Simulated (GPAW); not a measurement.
Runs of GPAW 26.7.0 on BiTe. The structure is cubic, space group Fm-3m (No. 225). Conventional cell: a = 6.470 Å, b = 6.470 Å, c = 6.470 Å, α = 90.00°, β = 90.00°, γ = 90.00°. Bi (site symmetry m-3m) is surrounded by 6 Te at 3.23 Å. Te (site symmetry m-3m) is surrounded by 6 Bi at 3.23 Å. 

| level | gap on the mesh (eV) | pressure (GPa) | relaxed volume (Å³/atom) |
| --- | --- | --- | --- |
| PBEsol+D3 | none | 0.0 | 32.03 |
| PBEsol+D4 | none | 0.0 | 31.87 |
| PBEsol | none | 0.1 | 32.62 |
| PBEsol+D3(BJ) | none | 0.0 | (b) |
| PBEsol+D3(BJ)+ATM | none | 0.0 | (a) |

Alike in all rows: task relaxation of cell and atoms; potentials or basis PAW data sets generated in the run's folder for this functional, pw; no spin polarisation; cell relaxed; k mesh 7 × 7 × 7; cutoff (eV) 600; smearing fermi-dirac 0.05 eV.

Fill in the values left out.

(a) 31.46; (b) 31.33.

Caveats: the real-space grid changes only in steps as the cell moves; spin-orbit coupling is left out, which moves the levels of the heavy elements; pairwise dispersion overbinds metals, which lowers pressure and volume (some runs).

A k mesh can miss the band edges, and the runs leave out spin-orbit coupling on Bi, Te.

A gap of «none» marks a metal or a gap under the smearing width.

Timing: 5 timed runs behind this (inputs of 2 atoms) took 73 s to 2.8 min of wall time each (median 99 s), on one thread of Intel Xeon Platinum 8259CL (Skylake/Cascade Lake). For example: PBEsol cell relaxation, 73 s; PBEsol+D3 cell relaxation, 94 s; PBEsol+D3(BJ) cell relaxation, 1.8 min; PBEsol+D4 cell relaxation, 2.8 min. This isn't a like-for-like benchmark. The hosts were shared with other jobs.
